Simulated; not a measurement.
# CH6AlNSi: inputs that go wrong

4 inputs were typed for CH6AlNSi. Each is run as it stands; the log then has to tell whether the result can be used.

Program: an electronic-structure code, Gaussian basis. Level of theory: the settings change from run to run. These are calculated values, not measurements.

## 1. The molecule

An earlier PBE0-D4 in a triple-zeta def2 set relaxation fixed the geometry.

SMILES `[AlH2][N]1C[SiH2]1`, 10 atoms, charge 0, spin multiplicity 1.

Atoms are counted from 1 here; the program's logs count them from 0.

Bond lengths: Al1–N2 1.764 Å, Al1–H5 1.584 Å, Al1–H6 1.585 Å, N2–C3 1.493 Å, N2–Si4 1.711 Å, C3–Si4 1.826 Å, C3–H7 1.089 Å, C3–H8 1.089 Å, Si4–H9 1.480 Å, Si4–H10 1.480 Å. Angles: N2–Al1–H5 117.0°, N2–Al1–H6 119.1°, H5–Al1–H6 123.9°, Al1–N2–C3 137.4°, Al1–N2–Si4 153.5°, C3–N2–Si4 69.1°, N2–C3–Si4 61.1°, N2–C3–H7 115.6°, N2–C3–H8 115.6°, Si4–C3–H7 120.8°, Si4–C3–H8 120.8°, H7–C3–H8 112.8°, N2–Si4–C3 49.8°, N2–Si4–H9 118.8°, N2–Si4–H10 118.8°, C3–Si4–H9 121.4°, C3–Si4–H10 121.4°, H9–Si4–H10 112.7°.

Coordinates:

```
Al   -0.21176    1.96145    0.16384
N    -0.00405    0.21986   -0.02737
C    -0.12391   -1.00176    0.82294
Si    0.36401   -1.18825   -0.92724
H     0.05135    2.86224   -1.11177
H    -0.64422    2.53535    1.57613
H     0.61286   -1.09475    1.61933
H    -1.13243   -1.25066    1.14949
H    -0.59956   -1.65324   -1.95036
H     1.77082   -1.44153   -1.31218
```

## 2. Input 1

File in.yaml:

```yaml
crystal:
  periodic: [false, false, false]
  atoms:
    - {symbol: Al, position_ang: [-0.211763, 1.961451, 0.163836]}
    - {symbol: N, position_ang: [-0.004050, 0.219859, -0.027365]}
    - {symbol: C, position_ang: [-0.123911, -1.001756, 0.822939]}
    - {symbol: Si, position_ang: [0.364006, -1.188254, -0.927243]}
    - {symbol: H, position_ang: [0.051352, 2.862236, -1.111772]}
    - {symbol: H, position_ang: [-0.644219, 2.535351, 1.576132]}
    - {symbol: H, position_ang: [0.612861, -1.094755, 1.619329]}
    - {symbol: H, position_ang: [-1.132434, -1.250664, 1.149492]}
    - {symbol: H, position_ang: [-0.599562, -1.653236, -1.950365]}
    - {symbol: H, position_ang: [1.770820, -1.441533, -1.312183]}
basis:
  gaussian: {orbitals: aug-pcseg-2}
total_charge: 1
magnetization: {spin_polarized: true, initial_magnetization: 1}
hamiltonian: {xc: {name: B3LYP5}}
accuracy: high
scf: {lower_state_search: full}
output: {forces: true}
```

On the command line:

```sh
$ dft run in.yaml --threads 2 --pin off --events-out ev --progress --plain --max-ram 4352MiB
```

Log:

```text
Functional definition: B3LYP5
  name "B3LYP5"
  cite "Stephens, Devlin, Chabalowski & Frisch, J. Phys. Chem. 98, 11623 (1994) doi:10.1021/j100096a001"
  cite "Becke, Phys. Rev. A 38, 3098 (1988) doi:10.1103/PhysRevA.38.3098"
  cite "Lee, Yang & Parr, Phys. Rev. B 37, 785 (1988) doi:10.1103/PhysRevB.37.785"
  cite "Vosko, Wilk & Nusair, Can. J. Phys. 58, 1200 (1980) doi:10.1139/p80-159"
  parameter a0 = 0.2
  parameter ax = 0.72
  parameter ac = 0.81
  exchange = (1 - a0 - ax)*slater_x + ax*b88_x + a0*exact_x
  correlation = (1 - ac)*vwn5_c + ac*lyp_c
5063 factors; integrals over basis functions are off by at most 3.8e-9 eV
Error: with its mean field the run needs 5.16 GiB of memory, and 4.25 GiB are given
refused for memory
```

Wall time 20 s (2 threads of Intel Xeon 6975P-C, shared host); peak memory 2.4 GiB.

**Diagnosis.** Its message: «with its mean field the run needs 5.16 GiB of memory, and 4.25 GiB are given» The job doesn't fit into the memory allowed. It asks for 5.16 GiB, and 4.25 GiB are there. The cure: raise the memory limit. The input also asks for charge 1 and multiplicity 2, not those of the species named; set them back first.

## 3. Input 2

File in.yaml:

```yaml
crystal:
  periodic: [false, false, false]
  atoms:
    - {symbol: Al, position_ang: [-0.131119, 1.933945, 0.160907]}
    - {symbol: N, position_ang: [0.177272, 0.094327, -0.151059]}
    - {symbol: C, position_ang: [-0.146464, -1.129942, 0.962626]}
    - {symbol: Si, position_ang: [0.343705, -1.010915, -0.906977]}
    - {symbol: H, position_ang: [0.300439, 2.949768, -1.220830]}
    - {symbol: H, position_ang: [-0.938012, 2.534746, 1.598962]}
    - {symbol: H, position_ang: [0.500808, -0.991616, 1.472778]}
    - {symbol: H, position_ang: [-1.387690, -1.373618, 1.186274]}
    - {symbol: H, position_ang: [-0.372020, -1.748528, -1.804758]}
    - {symbol: H, position_ang: [2.011234, -1.405474, -1.279128]}
basis:
  gaussian: {orbitals: x2c-TZVPPall}
hamiltonian: {xc: {name: B3LYP-D3}, pseudopotentials: {relativity: scalar}}
output: {forces: true}
```

The command is unchanged.

Log:

```text
Error: YAML parse error: error: line 16 column 19: hamiltonian.xc: no functional is named "B3LYP-D3"; the names, which are not case-sensitive, are SVWN5, SPW92, PBE, PBE0, PBEsol, revPBE, revPBE0, RPBE, rPW86-PBE, HSE06, wPBEh, LC-wPBE, HISS, HF, BLYP, B3LYP, B3LYP5, BHLYP, CAM-B3LYP, r2SCAN, r2SCANh, r2SCAN0, r2SCAN50, B97, wB97, wB97X, wB97X-V, B97M-V, wB97M-V, B2PLYP, B2GP-PLYP, PBE0-DH, PBE-QIDH
  --> <input>:16:19
   |
14 | basis:
15 |   gaussian: {orbitals: x2c-TZVPPall}
16 | hamiltonian: {xc: {name: B3LYP-D3}, pseudopotentials: {relativity: scalar}}
   |                   ^ hamiltonian.xc: no functional is named "B3LYP-D3"; the names, which are not case-sensitive, are SVWN5, SPW92, PBE, PBE0, PBEsol, revPBE, revPBE0, RPBE, rPW86-PBE, HSE06, wPBEh, LC-wPBE, HISS, HF, BLYP, B3LYP, B3LYP5, BHLYP, CAM-B3LYP, r2SCAN, r2SCANh, r2SCAN0, r2SCAN50, B97, wB97, wB97X, wB97X-V, B97M-V, wB97M-V, B2PLYP, B2GP-PLYP, PBE0-DH, PBE-QIDH
17 | output: {forces: true}
   |
```

It took 0.05 s on 2 threads of Intel Xeon 6975P-C, shared host.

Diagnosis: The program refused the input. The method's name isn't one that the program takes here. Its coordinates are also moved off the relaxed structure. Fix: name a functional that the program knows.

## 4. Input 3

File in.yaml:

```yaml
crystal:
  periodic: [false, false, false]
  atoms:
    - {symbol: Al, position_ang: [-0.211763, 1.961451, 0.163836]}
    - {symbol: N, position_ang: [-0.004050, 0.219859, -0.027365]}
    - {symbol: C, position_ang: [-0.123911, -1.001756, 0.822939]}
    - {symbol: Si, position_ang: [0.364006, -1.188254, -0.927243]}
    - {symbol: H, position_ang: [0.051352, 2.862236, -1.111772]}
    - {symbol: H, position_ang: [-0.644219, 2.535351, 1.576132]}
    - {symbol: H, position_ang: [0.612861, -1.094755, 1.619329]}
    - {symbol: H, position_ang: [-1.132434, -1.250664, 1.149492]}
    - {symbol: H, position_ang: [1.770820, -1.391533, -1.012183]}
    - {symbol: H, position_ang: [1.770820, -1.441533, -1.312183]}
basis:
  gaussian: {orbitals: def2-TZVP, fitting: {mean_field: def2-universal-jkfit}}
total_charge: -1
magnetization: {spin_polarized: true, initial_magnetization: 1}
hamiltonian: {xc: {name: wB97X}, pseudopotentials: {relativity: none}}
output: {forces: true}
```

Same command.

Log:

```text
Functional definition: wB97X
  name "wB97X"
  cite "Chai & Head-Gordon, J. Chem. Phys. 128, 084106 (2008) doi:10.1063/1.2834918"
  cite "Becke, J. Chem. Phys. 107, 8554 (1997) doi:10.1063/1.475007"
  parameter omega = 0.3/bohr
  parameter cx = 0.157706
  parameter cx1 = 0.726479
  parameter cx2 = 1.04760
  parameter cx3 = -5.70635
  parameter cx4 = 13.2794
  parameter css1 = -4.33879
  parameter css2 = 18.2308
  parameter css3 = -31.7430
  parameter css4 = 17.2901
  parameter cos1 = 2.37031
  parameter cos2 = -11.3995
  parameter cos3 = 6.58405
  parameter cos4 = -3.78132
  # The coefficients of nought are those of the uniform gas.
  exchange = spin_sum(e_x_unif_sr(omega)*poly(b97_u_x, 1 - cx, cx1, cx2, cx3, cx4)) + cx*exact_x_sr(omega)
      + exact_x_lr(omega)
  correlation = spin_sum(e_c_pw_same_spin*poly(b97_u_same, 1, css1, css2, css3, css4))
      + integral(e_c_pw_opposite_spin*poly(b97_u_opposite, 1, cos1, cos2, cos3, cos4))
516 factors; integrals over basis functions are off by at most 7.3e-1 eV
516 factors; integrals over basis functions are off by at most 1.1e-5 eV
mean field evaluation 1: about -17079.2722 eV, gradient 2.1e1 eV
mean field evaluation 2: about -17079.5852 eV, gradient 2.2e1 eV
mean field evaluation 4: about -17081.6682 eV, gradient 1.1e0 eV
mean field evaluation 8: about -17081.6877 eV, gradient 1.3e-1 eV
mean field evaluation 16: about -17081.6901 eV, gradient 2.2e-3 eV
mean field -17081.69014488 eV, -627.7405344389 hartree, gradient 3.8e-5 eV, S^2 0.754251; 2 other end points of the search recorded, 0 dependent functions left out
the calculation of the forces begins
reference -17081.69011713 eV, -627.7405334190 hartree; 24, 23 occupied and 148, 149 virtual orbitals, 516 factors
Total energy: -17081.69011713 eV, -627.7405334190 hartree
Atom 0 at    -0.211763     1.961451     0.163836 Å, force    -0.029010     1.588683     0.289549 eV/Å
Atom 1 at    -0.004050     0.219859    -0.027365 Å, force     0.991800    -3.021522    -0.038960 eV/Å
Atom 2 at    -0.123911    -1.001756     0.822939 Å, force     0.901725     0.925383     0.365423 eV/Å
Atom 3 at     0.364006    -1.188254    -0.927243 Å, force    -9.046388     0.836004    -1.592274 eV/Å
Atom 4 at     0.051352     2.862236    -1.111772 Å, force     0.010016     0.093831    -0.267225 eV/Å
Atom 5 at    -0.644219     2.535351     1.576132 Å, force    -0.106395     0.032074     0.258391 eV/Å
Atom 6 at     0.612861    -1.094755     1.619329 Å, force    -0.029119     0.135820     0.335289 eV/Å
Atom 7 at    -1.132434    -1.250664     1.149492 Å, force    -0.076495    -0.202928     0.010972 eV/Å
Atom 8 at     1.770820    -1.391533    -1.012183 Å, force     4.542112    17.912848   109.409071 eV/Å
Atom 9 at     1.770820    -1.441533    -1.312183 Å, force     2.841755   -18.300193  -108.770236 eV/Å
Dipole moment:     0.728821    -1.572562    -0.052649 e Å
```

Wall time 12 s (2 threads of Intel Xeon 6975P-C, shared host); peak memory 0.57 GiB.

**Diagnosis.** The run converged, but a converged run isn't a right one. One atom was put on top of another. The shortest distance is 0.30 Å (H9–H10), against 1.09 Å in the relaxed molecule. It also asks for charge -1 and multiplicity 2, another species or state than the molecule above. Its energy is no property of the relaxed molecule. Fix: restore the atom's position, and set charge and spin to those of the species named.

## 5. Input 4

File in.yaml:

```yaml
crystal:
  periodic: [false, false, false]
  atoms:
    - {symbol: Al, position_ang: [-0.194822, 1.804535, 0.150729]}
    - {symbol: N, position_ang: [-0.003726, 0.202270, -0.025176]}
    - {symbol: C, position_ang: [-0.113998, -0.921616, 0.757104]}
    - {symbol: Si, position_ang: [0.334885, -1.093193, -0.853064]}
    - {symbol: H, position_ang: [0.047243, 2.633257, -1.022830]}
    - {symbol: H, position_ang: [-0.592681, 2.332523, 1.450041]}
    - {symbol: H, position_ang: [0.563832, -1.007175, 1.489783]}
    - {symbol: H, position_ang: [-1.041840, -1.150611, 1.057532]}
    - {symbol: H, position_ang: [-0.551597, -1.520977, -1.794336]}
    - {symbol: H, position_ang: [1.629155, -1.326211, -1.207209]}
basis:
  gaussian: {orbitals: pcseg-2, final_grid: {core_spheres: 20, valence_spheres: 16, degree: 47}}
magnetization: {spin_polarized: true, initial_magnetization: 1}
hamiltonian: {xc: {name: wB97X}}
accuracy: high
```

Launched as before.

Log:

```text
Error: a molecule whose nuclei and cores have a total charge of 46 cannot have a net charge of 0 together with 1 unpaired electrons
```

Wall time 0.05 s (2 threads of Intel Xeon 6975P-C, shared host).

**Diagnosis.** Refused before any calculation. The number of unpaired electrons doesn't fit the electron count. Its coordinates are also moved off the relaxed structure. Fix: make charge and initial_magnetization agree: an even electron count takes an even number of unpaired electrons.

## 6. Summary

| input | level | ended | cause | time |
| --- | --- | --- | --- | --- |
| 1 | B3LYP5/aug-pcseg-2 | refused | the job doesn't fit into the memory allowed | 20 s |
| 2 | B3LYP-D3/x2c-TZVPPall | refused | the method's name isn't one that the program takes here | 0.05 s |
| 3 | wB97X/def2-TZVP | converged | one atom was put on top of another | 12 s |
| 4 | wB97X/pcseg-2 | refused | the number of unpaired electrons doesn't fit the electron count | 0.05 s |

In words: 3 refused, 1 converged. The dangerous case is the input that converges on a wrong geometry, charge, spin, basis or grid: often only a look at the input shows it.
